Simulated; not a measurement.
**HfB2: stress in a strained cell**

Aim: deform HfB2 (equal xx and yy strain of -2 %) and compute stress, forces and field gradients with LAPW, PAW and all-electron datasets made for the crystal.

Computed with an electronic-structure code (DFT PBEsol, scalar-relativistic, unless a step's input says otherwise).

**1. The structure to begin with**

The structure is hexagonal, space group P6/mmm (No. 191). The conventional cell has a = 3.140 Å, b = 3.140 Å, c = 3.480 Å, α = 90.00°, β = 90.00°, γ = 120.00°. Hf (site symmetry 6/mmm) has 12 B at 2.51 Å in its first shell of neighbours. B (site symmetry -6m2) has 3 B at 1.81 Å and 6 Hf at 2.51 Å in its first shell of neighbours.

Structure file:

```
Hf B
1.0
     3.14000    0.00000    0.00000
    -1.57000    2.71932    0.00000
     0.00000    0.00000    3.48000
Hf B
1 2
Direct
  0.00000 0.00000 0.00000
  0.33333 0.66667 0.50000
  0.66667 0.33333 0.50000
```

Atoms are numbered in the order of the input: Hf1, B2, B3.

**2. After the deformation**

Space group P6/mmm before, P6/mmm after.

**3. All-electron LAPW**

input.yaml reads:

```yaml
crystal:
  lattice:
    - [3.0772000985, 0.0, 0.0]
    - [-1.5386000493, 2.6649334578, 0.0]
    - [0.0, 0.0, 3.48]
  atoms:
    - { symbol: Hf, position: [0.0, 0.0, 0.0] }
    - { symbol: B, position: [0.3333333333, 0.6666666667, 0.5] }
    - { symbol: B, position: [0.6666666667, 0.3333333333, 0.5] }
kpoints:
  mp_grid: { grid: [15, 15, 12] }
  band_path:
    path:
      - [0.0, 0.0, 0.0]
      - [0.5, 0.0, 0.0]
      - [0.3333333333, 0.3333333333, 0.0]
      - [0.0, 0.0, 0.0]
      - [0.0, 0.0, 0.5]
      - [0.5, 0.0, 0.5]
      - [0.3333333333, 0.3333333333, 0.5]
      - [0.0, 0.0, 0.5]
      - [0.5, 0.0, 0.5]
    npoints: 5
scf:
  occupations: { method: fermi_dirac, width: 0.03 }
hamiltonian:
  xc: pbesol
  pseudopotentials: { kind: all_electron, lapw: { basis_error: 0.001 } }
output:
  forces: true
  stress: true
  eigenvalues: true
```

Launch:

```sh
dft run input.yaml --threads 1 --pin off --max-ram 4096MiB --backend cpu --events-out ev --progress --plain --runs-dir out
```

The log of the run, cut to the lines that bear on the results:

```text
LAPW: plane waves up to 8.856 Å⁻¹, error target 1.0e-3 eV per atom; small_component_spin mean_spin; B in spheres of 0.888 Å, 5 of its electrons in bands, Dirac shells []; Hf in spheres of 1.376 Å, 42 of its electrons in bands, Dirac shells []
[...]
Pseudopotentials: kind: all_electron
Pseudopotential: Hf, LAPW, valence charge 42, Koelling and Harmon's equation, gaussian nucleus
Pseudopotential: B, LAPW, valence charge 5, Koelling and Harmon's equation, gaussian nucleus
Functional definition: PBEsol
[...]
Crystal: 3 atoms, lattice volume = 28.538 Å³
Basis set: ecut = 298.7842964055124 eV, 339 PW (Γ), exchange–correlation at level 2
Bands: 32, of which v1, the nominal top of the filled ones, is band 26 counted from 1 (25 counted from 0)
Symmetry: 24 space group operations
Space group: P6/mmm (ITA 191), of the structure as read, at distance tolerance 3.1e-5 Å
k-points: 189 of 2700
[...]
SCF iter   1: F=—  HF=-411477.473975 eV  |F-HF|=—  |Δ(HF+E_count)|=         —  Δρ=8.09e-2  dr2=3.49e0  ethr=6.71e-3  ⟨swp⟩=2.0  Hψ=37664  notcnv=0
[...]
the basis was enlarged: its passes take 238.3 KiB over the memory plan, 1 of 1 planned eigensolver slots
[...]
SCF iter   9: F=-411476.041460 eV  HF=-411476.041460 eV  |F-HF|=1.45e-8  |Δ(HF+E_count)|=   3.78e-8  Δρ=9.65e-6  dr2=2.51e-8  ethr=5.73e-10  ⟨swp⟩=2.0  Hψ=17202  notcnv=0
[...]
NSCF: frozen V_eff on 41 k-points
SCF converged after 9 iterations
Free energy (F): -411476.041460 eV
[...]
E sigma→0 (E₀):  -411476.041184 eV
Entropy (-TS):   -0.000552 eV (-0.184 meV/atom)
Fermi energy:    21.637033 eV
[...]
--- Forces (eV/Å), atoms counted from 1 ---
  atom   1  Hf    -0.00000000     0.00000000     0.00000000
  atom   2  B     -0.00000000     0.00000000     0.00000000
  atom   3  B      0.00000000    -0.00000000    -0.00000000
[...]
--- Stress (GPa, compression-positive) ---
       10.410117      -0.000000      -0.000000
       -0.000000      10.410117      -0.000000
       -0.000000      -0.000000      -0.114376
  P = ⅓ Tr σ = 6.9020 GPa (69.020 kbar)
--- Band table (eV; the first three rows and the last of 189) ---
[...]
```

Wall time 51 s (1 thread of Intel Xeon Platinum 8124M at 3.00GHz (Skylake/Cascade Lake), shared host); peak memory 0.71 GiB.

This run gives: pressure 6.90 GPa; no gap.

**4. Frozen-core PAW**

input.yaml reads:

```yaml
crystal:
  lattice:
    - [3.0772000985, 0.0, 0.0]
    - [-1.5386000493, 2.6649334578, 0.0]
    - [0.0, 0.0, 3.48]
  atoms:
    - { symbol: Hf, position: [0.0, 0.0, 0.0] }
    - { symbol: B, position: [0.3333333333, 0.6666666667, 0.5] }
    - { symbol: B, position: [0.6666666667, 0.3333333333, 0.5] }
kpoints:
  mp_grid: { grid: [15, 15, 12] }
scf:
  occupations: { method: fermi_dirac, width: 0.03 }
hamiltonian:
  xc: pbesol
  pseudopotentials: { kind: paw }
output:
  forces: true
  stress: true
  eigenvalues: true
  efg: { contact_densities: true }
```

Launch:

```sh
dft run input.yaml --threads 1 --pin off --max-ram 4096MiB --backend cpu --events-out ev --progress --plain --runs-dir out
```

The log of the run, cut to the lines that bear on the results:

```text
Hf: output.efg is read without spin–orbit coupling, which moves field gradients at and beside such atoms by some per cent and up to a factor of two; PAW files take it under magnetization.noncollinear and magnetization.spin_orbit
[...]
Pseudopotentials: kind: paw
Pseudopotential: Hf, paw, valence charge 26, recommended cutoff 420 eV (normal)
Pseudopotential: B, paw, valence charge 3, recommended cutoff 420 eV (normal)
[... 1 set-up line as earlier in the session ...]
[...]
Crystal: 3 atoms, lattice volume = 28.538 Å³
Basis set: ecut = 420 eV, 563 PW (Γ), exchange–correlation on 48×48×48 points (8 copies of the dense FFT grid, shifted against one another)
Bands: 20, of which v1, the nominal top of the filled ones, is band 16 counted from 1 (15 counted from 0)
[... 2 set-up lines as earlier in the session ...]
k-points: 189 of 2700
[...]
       10.372259      -0.000000      -0.000000
       -0.000000      10.372259      -0.000000
       -0.000000      -0.000000      -0.247198
  P = ⅓ Tr σ = 6.8324 GPa (68.324 kbar)
--- PAW observables at the nuclei: V_zz in 10²¹ V/m², potentials from the cell's mean, atoms counted from 1 ---
  atom   1  Hf V_zz =   +11.767125   η = 0.0000   by run symmetry: allowed
            electrostatic potential = -14185.346947 V   contact ρ = 7519022.180643 e/Å³
  atom   2  B  V_zz =    +0.169375   η = 0.0000   by run symmetry: allowed
            electrostatic potential = -337.146727 V   contact ρ = 481.332758 e/Å³
  atom   3  B  V_zz =    +0.169375   η = 0.0000   by run symmetry: allowed
            electrostatic potential = -337.146727 V   contact ρ = 481.332758 e/Å³
--- Band table (eV; the first three rows and the last of 189) ---
  k-point 0: bands = ["-40.3988", "-9.3267", "-8.7360", "-8.7360", "7.2701", "9.6258", "9.6449", "9.6673", "9.6673", "9.6676", "9.6676", "9.7758", "17.9746", "18.3668", "18.3940", "18.3940", "25.4103", "25.4103", "25.8944", "25.8944"]
[...]
```

It took 6.8 s on 1 thread of Intel Xeon Platinum 8124M at 3.00GHz (Skylake/Cascade Lake), shared host; peak memory 0.51 GiB.

Result: pressure 6.83 GPa; no gap; Vzz Hf1 11.77 (η = 0.00), B2 0.17 (η = 0.00) (10²¹ V/m²).

**5. Datasets made for this crystal**

Changes to input.yaml since step 4:

```diff
@@ -15,3 +15,3 @@
   xc: pbesol
-  pseudopotentials: { kind: paw }
+  pseudopotentials: { kind: all_electron, datasets: crystal }
 output:
```

Launch:

```sh
dft run input.yaml --threads 1 --pin off --max-ram 4096MiB --backend cpu --events-out ev --progress --plain --runs-dir out
```

The log of the run, cut to the lines that bear on the results:

```text
[...]
Hf: output.efg is read without spin–orbit coupling, which moves field gradients at and beside such atoms by some per cent and up to a factor of two; PAW files take it under magnetization.noncollinear and magnetization.spin_orbit
[...]
[... 1 set-up line as earlier in the session ...]
Pseudopotential: Hf, paw, valence charge 26, recommended cutoff 420 eV (normal), Koelling and Harmon's equation, gaussian nucleus
Pseudopotential: B, paw, valence charge 3, recommended cutoff 420 eV (normal), Koelling and Harmon's equation, gaussian nucleus
[... 1 set-up line as earlier in the session ...]
[...]
Crystal: 3 atoms, lattice volume = 28.538 Å³
Basis set: ecut = 420 eV, 563 PW (Γ), exchange–correlation on 48×48×48 points (8 copies of the dense FFT grid, shifted against one another)
Bands: 20, of which v1, the nominal top of the filled ones, is band 16 counted from 1 (15 counted from 0)
[... 1 set-up line as earlier in the session ...]
[...]
       10.406600      -0.000000      -0.000000
       -0.000000      10.406600      -0.000000
       -0.000000      -0.000000      -0.116438
  P = ⅓ Tr σ = 6.8989 GPa (68.989 kbar)
--- PAW observables at the nuclei: V_zz in 10²¹ V/m², potentials from the cell's mean, atoms counted from 1 ---
  atom   1  Hf V_zz =   +12.408901   η = 0.0000   by run symmetry: allowed
            electrostatic potential = -14182.684127 V   contact ρ = 7515509.546261 e/Å³
  atom   2  B  V_zz =    +0.196828   η = 0.0000   by run symmetry: allowed
            electrostatic potential = -336.393726 V   contact ρ = 481.356925 e/Å³
  atom   3  B  V_zz =    +0.196828   η = 0.0000   by run symmetry: allowed
            electrostatic potential = -336.393726 V   contact ρ = 481.356925 e/Å³
--- Band table (eV; the first three rows and the last of 189) ---
  k-point 0: bands = ["-39.9903", "-8.9137", "-8.3275", "-8.3275", "7.6795", "10.0378", "10.0520", "10.0776", "10.0776", "10.0789", "10.0789", "10.1828", "18.3835", "18.7764", "18.7998", "18.7998", "25.8220", "25.8220"]
[...]
```

Run time: 35 s. Hardware: 1 thread of Intel Xeon Platinum 8124M at 3.00GHz (Skylake/Cascade Lake), shared host; peak memory 0.86 GiB.

In short: pressure 6.90 GPa; no gap; Vzz Hf1 12.41 (η = 0.00), B2 0.20 (η = 0.00) (10²¹ V/m²).

**6. Stress and forces compared**

Stress (GPa, compression positive):

```
          method     xx     yy     zz    yz    xz    xy
            LAPW  10.41  10.41  -0.11  0.00  0.00  0.00
             PAW  10.37  10.37  -0.25  0.00  0.00  0.00
crystal datasets  10.41  10.41  -0.12  0.00  0.00  0.00
```

| method | pressure (GPa) | Vzz Hf1 (10²¹ V/m²) | Vzz B2 (10²¹ V/m²) | SCF cycles, by the record's count |
| --- | --- | --- | --- | --- |
| LAPW | 6.90 | – | – | 9 |
| PAW | 6.83 | 11.77 | 0.17 | 6 |
| crystal datasets | 6.90 | 12.41 | 0.20 | 8 |

**7. Summary of results**

| quantity | value |
| --- | --- |
| pressure | LAPW 6.90, PAW 6.83, crystal datasets 6.90 GPa |
| largest shear or deviatoric stress (LAPW) | 7.02 GPa |

What this shows: The largest part of the stress beyond the pressure is 7.02 GPa in size, in the zz component; the atoms are carried along and not relaxed. No run of the undeformed cell stands beside it, so pressure and stress hold what the given cell had before the change, as far as its symmetry allows. PAW: stress within 0.14 GPa of LAPW. Crystal datasets: stress within 0.01 GPa of LAPW. Spin-orbit coupling is left out, though the cell holds Hf; in elements this heavy it can shift bands and gaps by tenths of an eV.
